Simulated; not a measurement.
# Ge₂NH+ (doublet): the correlation ladder, cc-pVDZ, part 2 of 2

Gaussian basis; cc-pVDZ, core rule «outside noble gas», up to 29 orbitals frozen. Earlier steps stand in the parts before.

## 7. CCSDT(Q) on ROHF

Contents of in.yaml:

```yaml
crystal:
  periodic: [false, false, false]
  atoms:
    - {symbol: Ge, position_ang: [-0.000008, -0.121823, 2.729775]}
    - {symbol: Ge, position_ang: [-0.000015, -0.054440, 0.398639]}
    - {symbol: N, position_ang: [-0.000002, -0.335637, -1.280045]}
    - {symbol: H, position_ang: [0.000025, 0.511900, -1.848369]}
basis:
  gaussian: {orbitals: cc-pVDZ}
total_charge: 1
magnetization: {spin_polarized: false, initial_magnetization: 1}
correlation: {method: ccsdt_q, electrons: outside_noble_gas}
```

Launch:

```bash
dft run in.yaml --threads 1 --pin off --events-out ev --progress --plain --max-ram 2393MiB
```

What it wrote, shortened:

```text
Functional definition: HF
  name "HF"
  cite "Fock, Z. Phys. 61, 126 (1930) doi:10.1007/BF01340294"
  parent pbe
[...]
1428 factors; integrals over basis functions are off by at most 1.6e-7 eV
[...]
mean field -114433.24629268 eV, -4205.3442356156 hartree, gradient 2.0e-6 eV, S^2 0.750000; 9 other end points of the search recorded, 0 dependent functions left out
[...]
determinant -114433.24629268 eV, -4205.3442356156 hartree, with singles and doubles -114442.42612295 eV, -4205.6815881558 hartree
determinant -114432.95878346 eV, -4205.3336698467 hartree, with singles and doubles -114442.11153573 eV, -4205.6700272889 hartree
determinant -114432.65063197 eV, -4205.3223454883 hartree, with singles and doubles -114442.00056082 eV, -4205.6659490359 hartree
determinant -114432.17800031 eV, -4205.3049765954 hartree, with singles and doubles -114440.43577718 eV, -4205.6084442981 hartree
[...]
determinant -114432.65063197 eV, -4205.3223454883 hartree, with singles and doubles -114442.08002365 eV, -4205.6688692411 hartree
determinant -114433.02661876 eV, -4205.3361627482 hartree, with singles and doubles -114442.40715328 eV, -4205.6808910335 hartree
determinant -114433.02661876 eV, -4205.3361627482 hartree, with singles and doubles -114442.40908374 eV, -4205.6809619763 hartree
unrestricted determinant -114434.04263833 eV, -4205.3735007787 hartree, S^2 1.5304
29 core orbitals not correlated: weight in the atoms' cores, before any rotation towards them, 0.998 or more for the frozen orbitals, at most 0.003 for the correlated occupied ones
reference -114433.24629268 eV, -4205.3442356156 hartree; 7, 6 occupied and 37, 38 virtual orbitals, 1428 factors
second order -8.60189144 eV of doubles, -0.04315295 eV of singles
cycle   1  -8.48765286 eV  change    1.6e-1 eV  update   1.9e-1
[...]
cycle  29  -9.75495578 eV  change   -1.7e-7 eV  update   1.6e-6
perturbative correction -0.06596922 eV, -0.0024243240 hartree
Total energy: -114443.06721768 eV, -4205.7051479525 hartree
```

It took 4.2 min on 1 thread of Arm Neoverse V1, shared host; peak memory 1 GiB.

From the report: correlation -9.8209 eV; T1 0.045; largest double amplitude 0.13.

## 8. CCSDT(Q) on UHF

Changes to in.yaml since step 7:

```diff
@@ -10,3 +10,3 @@
 total_charge: 1
-magnetization: {spin_polarized: false, initial_magnetization: 1}
+magnetization: {spin_polarized: true, initial_magnetization: 1}
 correlation: {method: ccsdt_q, electrons: outside_noble_gas}
```

The command is unchanged.

What it wrote, shortened:

```text
Functional definition: HF
  name "HF"
  cite "Fock, Z. Phys. 61, 126 (1930) doi:10.1007/BF01340294"
  parent pbe
[...]
1428 factors; integrals over basis functions are off by at most 1.6e-7 eV
[...]
mean field -114434.04263833 eV, -4205.3735007787 hartree, gradient 4.5e-6 eV, S^2 1.530448; 21 other end points of the search recorded, 0 dependent functions left out
determinant -114434.04263833 eV, -4205.3735007787 hartree, with singles and doubles -114442.27813630 eV, -4205.6761497466 hartree
determinant -114433.89522443 eV, -4205.3680834178 hartree, with singles and doubles -114442.26487801 eV, -4205.6756625135 hartree
determinant -114433.41332991 eV, -4205.3503741208 hartree, with singles and doubles -114441.83804053 eV, -4205.6599765256 hartree
determinant -114433.08772996 eV, -4205.3384085433 hartree, with singles and doubles -114440.82587892 eV, -4205.6227802723 hartree
[...]
determinant -114433.89522443 eV, -4205.3680834178 hartree, with singles and doubles -114442.39755071 eV, -4205.6805381455 hartree
determinant -114433.41332991 eV, -4205.3503741208 hartree, with singles and doubles -114442.03067108 eV, -4205.6670555678 hartree
determinant -114433.32105590 eV, -4205.3469831135 hartree, with singles and doubles -114442.42929748 eV, -4205.6817048176 hartree
29 core orbitals not correlated: weight in the atoms' cores, before any rotation towards them, 0.996 or more for the frozen orbitals, at most 0.005 for the correlated occupied ones
reference -114434.04263833 eV, -4205.3735007787 hartree; 7, 6 occupied and 37, 38 virtual orbitals, 1428 factors
second order -6.90071155 eV of doubles, -0.00000000 eV of singles
cycle   1  -7.47835898 eV  change   -5.8e-1 eV  update   1.4e-1
[...]
cycle  36  -8.95903659 eV  change   -1.2e-6 eV  update   1.0e-6
perturbative correction -0.10379966 eV, -0.0038145671 hartree
Total energy: -114443.10547458 eV, -4205.7065538679 hartree
```

Run time: 5.8 min. Hardware: 1 thread of Arm Neoverse V1, shared host; peak memory 0.85 GiB.

From the report: ⟨S²⟩ of the determinant 1.530 (pure doublet: 0.75); correlation -9.0628 eV; T1 0.112; largest double amplitude 0.20. The determinant of CCSDT(Q) (⟨S²⟩ 1.53) is far from a pure spin state, so its energy mixes those of several spin states; high orders of coupled cluster remove much of that, low ones don't.

## 9. CASSCF and MRCISD+Q, 9 electrons in 9 orbitals

Changes to in.yaml since step 8:

```diff
@@ -10,3 +10,3 @@
 total_charge: 1
-magnetization: {spin_polarized: true, initial_magnetization: 1}
-correlation: {method: ccsdt_q, electrons: outside_noble_gas}
+magnetization: {spin_polarized: false, initial_magnetization: 1}
+correlation: {method: fic_mrcisd_q, electrons: outside_noble_gas, active_space: {window: {electrons: 9, orbitals: 9}}}
```

The command is unchanged.

What it wrote, shortened:

```text
Functional definition: HF
  name "HF"
  cite "Fock, Z. Phys. 61, 126 (1930) doi:10.1007/BF01340294"
  parent pbe
[...]
838 factors; integrals over basis functions are off by at most 9.1e-4 eV
[...]
mean field -114433.24608141 eV, -4205.3442278516 hartree, gradient 5.9e-6 eV, S^2 0.750000; 8 other end points of the search recorded, 0 dependent functions left out
reference -114433.24608141 eV, -4205.3442278516 hartree; 36, 35 occupied and 37, 38 virtual orbitals, 838 factors
state -114437.28030587 eV, -4205.4924828661 hartree
contracted CI cycle   1: correlation 0.00000000 eV, 0.0000000000 hartree, residual 1.85e1 eV
contracted CI cycle   2: correlation -4.83929262 eV, -0.1778407237 hartree, residual 3.74e0 eV
contracted CI cycle   3: correlation -5.05626730 eV, -0.1858143961 hartree, residual 1.24e0 eV
[...]
contracted CI cycle   3: correlation -5.48137605 eV, -0.2014368543 hartree, residual 1.24e0 eV
contracted CI cycle   4: correlation -5.50484502 eV, -0.2022993230 hartree, residual 4.89e-1 eV
contracted CI cycle   5: correlation -5.50819471 eV, -0.2024224220 hartree, residual 1.92e-1 eV
contracted CI cycle   6: correlation -5.50871535 eV, -0.2024415553 hartree, residual 7.29e-2 eV
contracted CI cycle   7: correlation -5.50879034 eV, -0.2024443111 hartree, residual 2.81e-2 eV
contracted CI cycle   8: correlation -5.50880123 eV, -0.2024447113 hartree, residual 1.04e-2 eV
contracted CI cycle   9: correlation -5.50880279 eV, -0.2024447685 hartree, residual 3.53e-3 eV
contracted CI cycle  10: correlation -5.50880298 eV, -0.2024447755 hartree, residual 1.34e-3 eV
state -114436.83345406 eV, -4205.4760613651 hartree; corrected -114442.89794051 eV, -4205.6989271313 hartree
state -114437.28030587 eV, -4205.4924828661 hartree; corrected -114442.91819204 eV, -4205.6996713613 hartree
Total energy: -114442.91819204 eV, -4205.6996713613 hartree
```

Wall time 53 s (1 thread of Arm Neoverse V1, shared host); peak memory 0.5 GiB.

From the report: 15,876 determinants; active occupations 1.98, 1.97, 1.94, 1.91, 1.00, 0.09, 0.05, 0.03, 0.02.

## 10. CASSCF and NEVPT2, 9 electrons in 9 orbitals

Changes to in.yaml since step 9:

```diff
@@ -11,2 +11,2 @@
 magnetization: {spin_polarized: false, initial_magnetization: 1}
-correlation: {method: fic_mrcisd_q, electrons: outside_noble_gas, active_space: {window: {electrons: 9, orbitals: 9}}}
+correlation: {method: sc_nevpt2, electrons: outside_noble_gas, active_space: {window: {electrons: 9, orbitals: 9}}}
```

The command is unchanged.

What it wrote, shortened:

```text
Functional definition: HF
  name "HF"
  cite "Fock, Z. Phys. 61, 126 (1930) doi:10.1007/BF01340294"
  parent pbe
[...]
838 factors; integrals over basis functions are off by at most 9.1e-4 eV
[...]
mean field -114433.24608141 eV, -4205.3442278516 hartree, gradient 5.9e-6 eV, S^2 0.750000; 8 other end points of the search recorded, 0 dependent functions left out
reference -114433.24608141 eV, -4205.3442278516 hartree; 36, 35 occupied and 37, 38 virtual orbitals, 838 factors
state -114437.28030587 eV, -4205.4924828661 hartree
state -114437.28030587 eV, -4205.4924828661 hartree; corrected -114441.45016569 eV, -4205.6457223879 hartree
state -114436.83345406 eV, -4205.4760613651 hartree
state -114436.83345406 eV, -4205.4760613651 hartree; corrected -114441.55994006 eV, -4205.6497565219 hartree
state -114436.83345406 eV, -4205.4760613651 hartree; corrected -114441.55994006 eV, -4205.6497565219 hartree
the orbitals are reached from a further start. From the first start the search ends at -114437.28021023 eV, -4205.4924793514 hartree
WARN: the results are in doubt because another end's mean lies 0.447 eV lower, and its corrected mean 0.110 eV higher
Total energy: -114441.55994006 eV, -4205.6497565219 hartree
In doubt: another end's mean lies 0.447 eV lower, and its corrected mean 0.110 eV higher
```

It took 42 s on 1 thread of Arm Neoverse V1, shared host.

From the report: 15,876 determinants; active occupations 1.97, 1.95, 1.93, 1.90, 1.00, 0.10, 0.06, 0.05, 0.03. Mind the lines of doubt at the end of the log.

## 11. Misses and costs

No level here is safe as a reference; RCCSDT(Q) serves as a yardstick only. Rows without a time are mean-field rows or come out of runs for another level: lower rungs of the coupled-cluster runs, CASSCF and MRCISD of the multireference runs, or the Hartree-Fock search.

Differences are taken before rounding.

```csv
method,energy from the lowest ROHF (meV),from RCCSDT(Q) (meV),time
ROHF,0.0,+9821.1,
UHF,-796.3,+9024.8,
RMP2,-8645.0,+1176.1,
UMP2,-7697.0,+2124.1,
RCCSD,-9182.4,+638.8,
UCCSD,-9166.0,+655.2,
RCCSD(T),-9718.4,+102.8,80 s
UCCSD(T),-9621.7,+199.4,1.7 min
BCCD(T),-9716.6,+104.5,75 s
RCCSDT,-9755.2,+66.0,
UCCSDT,-9755.6,+65.5,
RCCSDT(Q),-9821.1,0,4.2 min
UCCSDT(Q),-9859.4,-38.3,5.8 min
CASSCF frontier,-4034.2,+5786.9,
MRCISD frontier,-9122.6,+698.5,
MRCISD+Q frontier,-9672.1,+149.0,53 s
```

Among the levels timed on like hardware and quicker than the yardstick, those that no quicker one beats, quickest first: MRCISD+Q frontier (53 s, +149.0 meV); BCCD(T) (75 s, +104.5 meV); RCCSD(T) (80 s, +102.8 meV).

Not comparable, so not listed: CISD as a restricted active space (open shells left free, so some higher excitations enter); CASSCF and NEVPT2, 9 electrons in 9 orbitals (they don't share determinant, frozen orbitals or solution with the rows shown, or repeat one).

## 12. Summary of results

The summary covers parts 1 to 2.

| quantity | value |
| --- | --- |
| RCCSDT(Q) from the ROHF energy | -9.8211 eV |
| RMP2 from RCCSDT(Q) | +1176.1 meV |
| UMP2 from RCCSDT(Q) | +2124.1 meV |
| RCCSD from RCCSDT(Q) | +638.8 meV |
| RCCSD(T) from RCCSDT(Q) | +102.8 meV |
| UCCSD(T) from RCCSDT(Q) | +199.4 meV |
| UCCSDT(Q) from RCCSDT(Q) | -38.3 meV |
| MRCISD+Q frontier from RCCSDT(Q) | +149.0 meV |
| T1 diagnostic | 0.040 |

In words: RCCSD(T) lands +102.8 meV from the yardstick (1.0 % of the correlation energy). CCSD(T) misses by +102.8 meV on the restricted determinant and by +199.4 meV on the unrestricted one; the two need not hold the same state or core. Warnings: spin contamination.
